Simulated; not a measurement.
**CdSe (F-43m): cell relaxations under several functionals, by script**

A script is to give cell relaxations under several functionals; the system is CdSe (F-43m).

Computed with an electronic-structure code, driven from Python. The levels of theory stand in the script.

## (1) Starting point

Symmetry: F-43m, No. 216, cubic system. Conventional cell: a = 6.141 Å, b = 6.141 Å, c = 6.141 Å, α = 90.00°, β = 90.00°, γ = 90.00°. Cd (site symmetry -43m) has 4 Se at 2.66 Å as nearest neighbours. Se (site symmetry -43m) has 4 Cd at 2.66 Å as nearest neighbours.

The script holds or builds the structure itself.

## (2) The script

Input file lattice_cdse.py:

```python
"""How the lattice of CdSe depends on the functional."""

from dataclasses import dataclass
import logging
import sys
import warnings

import dft
import numpy as np

logging.basicConfig(stream=sys.stdout, format="%(name)s: %(message)s")
logger = logging.getLogger("cdse")
logger.setLevel(logging.INFO)


@dataclass
class Options:
    cutoff: int = 470
    filling: str = "fixed"
    tolerance: float = 1e-07
    kspacing: float = 0.4


settings = Options()

def edges_and_angles(cell):
    cell = np.asarray(cell)
    a, b, c = np.linalg.norm(cell, axis=1)
    cosines = cell[1] @ cell[2] / (b * c), cell[0] @ cell[2] / (a * c), cell[0] @ cell[1] / (a * b)
    return (a, b, c, *np.degrees(np.arccos(cosines)))

warnings.simplefilter("ignore", dft.DeckWarning)

cell = (
    dft.Lattice.fcc(6.140542)
    .space_group(216)
    .atom("Cd", (0.0, 0.0, 0.0))
    .atom("Se", (0.25, 0.25, 0.25))
    .primitive()
)

model = cell.calculation()
model = model.basis(settings.cutoff).accuracy("medium")
model = model.occupations(settings.filling)
model = model.scf(tolerance=settings.tolerance)
model = model.kpoints(spacing=settings.kspacing).eigensolver("davidson", mixed_precision=False)
model = model.relax(cell=True, max_steps=60)

levels = [("lda", "none"), ("r2scan", "rvv10"), ("rpbe", "none")]
logger.info("level            a       b       c    alpha   beta  gamma  V/atom  steps")
for name, dispersion in levels:
    seen = []
    run = model.functional(name, dispersion=dispersion).session().plan()
    outcome = run.execute(on_event=lambda e: seen.append(e) if e["event"] == "relax_step" else None)
    cell = outcome.lattice.cell_ang
    label = name if dispersion == "none" else f"{name}+{dispersion}"
    print("{:13s} {:7.4f} {:7.4f} {:7.4f} {:6.2f} {:6.2f} {:6.2f}".format(label, *edges_and_angles(cell)), f"{abs(np.linalg.det(cell)) / len(outcome.lattice.sites):7.3f} {len(seen):5d}")
```

## (3) What the engine is handed

The engine receives this input (first run):

```yaml
crystal:
  lattice:
    bravais: fcc
    a: 6.140542
  space_group: 216
  atoms:
    - { symbol: Cd, position: [0.0, 0.0, 0.0] }
    - { symbol: Se, position: [0.25, 0.25, 0.25] }
  reduce_to_primitive: true
accuracy: medium
basis:
  ecutwfc: 470.0
kpoints:
  mp_grid:
    kspacing: 0.4
hamiltonian:
  xc: lda
  dispersion: none
scf:
  convergence:
    dr2_threshold: 1.0e-07
  occupations:
    method: fixed
  eigensolver:
    kind: davidson
    mixed_precision: false
relax:
  max_steps: 60
  cell: {}
```

## (4) The run

Command:

```sh
> python lattice_cdse.py
```

Standard output:

```text
cdse: level            a       b       c    alpha   beta  gamma  V/atom  steps
lda            4.2498  4.2498  4.2498  60.00  60.00  60.00  27.137     5
r2scan+rvv10   4.3159  4.3159  4.3159  60.00  60.00  60.00  28.422     4
rpbe           4.4444  4.4444  4.4444  60.00  60.00  60.00  31.037     5
```

Run time: 45 s. Hardware: 1 thread of Arm Neoverse V2, shared host; peak memory 0.62 GiB.

## (5) Inputs of later runs

The engine's inputs for the other runs:

Run 2, against run 1:

```diff
@@ -17,2 +17,2 @@
-  xc: lda
-  dispersion: none
+  xc: r2scan
+  dispersion: rvv10
```

Run 3, against run 1:

```diff
@@ -17 +17 @@
-  xc: lda
+  xc: rpbe
```

## (6) The engine's runs

One row for each of the 3 runs:

```tsv
run	functional	dispersion	energy (eV/atom)	final volume (Å³/atom)	pressure (GPa)	gap on the mesh (eV)	SCF cycles in all	CPU time (s)
1	lda	none	-6751.1106	27.14	-0.01	0.39	23	8.2
2	r2scan	rvv10	-6872.3079	28.42	-0.02	1.01	21	26
3	rpbe	none	-6869.5740	31.04	0.01	0.58	26	9.4
```

Totals under unlike functionals or potentials can't be compared directly.

## (7) Path of the relaxation of run 1

Relaxation path:

```
step  energy from step 1 (eV/cell)  largest force component (eV/Å)  pressure (GPa)  volume (Å³)
   1                        0.0000                          0.0000           -3.22        57.88
   2                       -0.0339                          0.0000            1.39        53.05
   3                       -0.0389                          0.0000           -0.16        54.42
   4                       -0.0390                          0.0000           -0.01        54.27
   5                       -0.0387                          0.0000           -0.01        54.27
```

Step 1 is the start. Step 5 repeats the geometry before it on a plane-wave basis chosen anew for that cell, so its energy need not be comparable with the rows above.

Lengths and angles in the start's conventional setting:

|  | before | after | change |
| --- | --- | --- | --- |
| a (Å) | 6.141 | 6.010 | -2.1 % |
| b (Å) | 6.141 | 6.010 | -2.1 % |
| c (Å) | 6.141 | 6.010 | -2.1 % |
| volume (Å³/atom) | 28.94 | 27.14 | -6.2 % |
| shortest distance (Å) | 2.659 | 2.602 | -2.1 % |
| space group (0.01 Å) | F-43m | F-43m | same |

Forces and stress were held to the start's 24 operations: a distortion of lower symmetry was not tested.

## (8) How the relaxation of run 3 went

The steps of the relaxation:

```
step  energy from step 1 (eV/cell)  largest force component (eV/Å)  pressure (GPa)  volume (Å³)
   1                        0.0000                          0.0000            3.23        57.88
   2                       -0.0371                          0.0000           -0.58        63.03
   3                       -0.0389                          0.0000           -0.07        62.19
   4                       -0.0390                          0.0000            0.00        62.07
   5                       -0.0397                          0.0000            0.01        62.07
```

Step 1 is the start. Step 5 repeats the geometry before it on a plane-wave basis chosen anew for that cell, so its energy need not be comparable with the rows above.

Lengths and angles in the start's conventional setting:

|  | before | after | change |
| --- | --- | --- | --- |
| a (Å) | 6.141 | 6.285 | +2.4 % |
| b (Å) | 6.141 | 6.285 | +2.4 % |
| c (Å) | 6.141 | 6.285 | +2.4 % |
| volume (Å³/atom) | 28.94 | 31.04 | +7.2 % |
| shortest distance (Å) | 2.659 | 2.722 | +2.4 % |
| space group (0.01 Å) | F-43m | F-43m | same |

Forces and stress were held to the start's 24 operations: a distortion of lower symmetry was not tested.

## (9) Summary of results

| quantity | value |
| --- | --- |
| runs compared | 3 |
| CdSe (run 1): relaxed volume, space group | 27.14 Å³/atom, F-43m |
| CdSe (run 2): relaxed volume, space group | 28.42 Å³/atom, F-43m |
| CdSe (run 3): relaxed volume, space group | 31.04 Å³/atom, F-43m |

In words: Run 2 has a cutoff under the recommended one, so what rests on it isn't a property of the system. From smallest to largest: LDA (27.14 Å³ an atom, -6.2 % against the start), r2SCAN+RVV10 (28.42 Å³ an atom, -1.8 % against the start) and RPBE (31.04 Å³ an atom, +7.2 % against the start). The spread is 14.4 % in volume. In run 1, the volume shrank by 6.2 % over 3 moves, and the space group stayed F-43m. In run 3, the volume grew by 7.2 % over 3 moves, and the space group stayed F-43m. Reading the output:
- The cutoff lies under the one recommended for these potentials in some of the runs.
- Forces vanish by symmetry, so the ions can't move, and the end may be a saddle.
- The program warned that this SCF threshold is loose for forces or stresses.
- Edges and angles that the script prints are those of the cell as typed, here a primitive one.
- The structure comes from a database of computed cells and needn't be a stable or known phase.
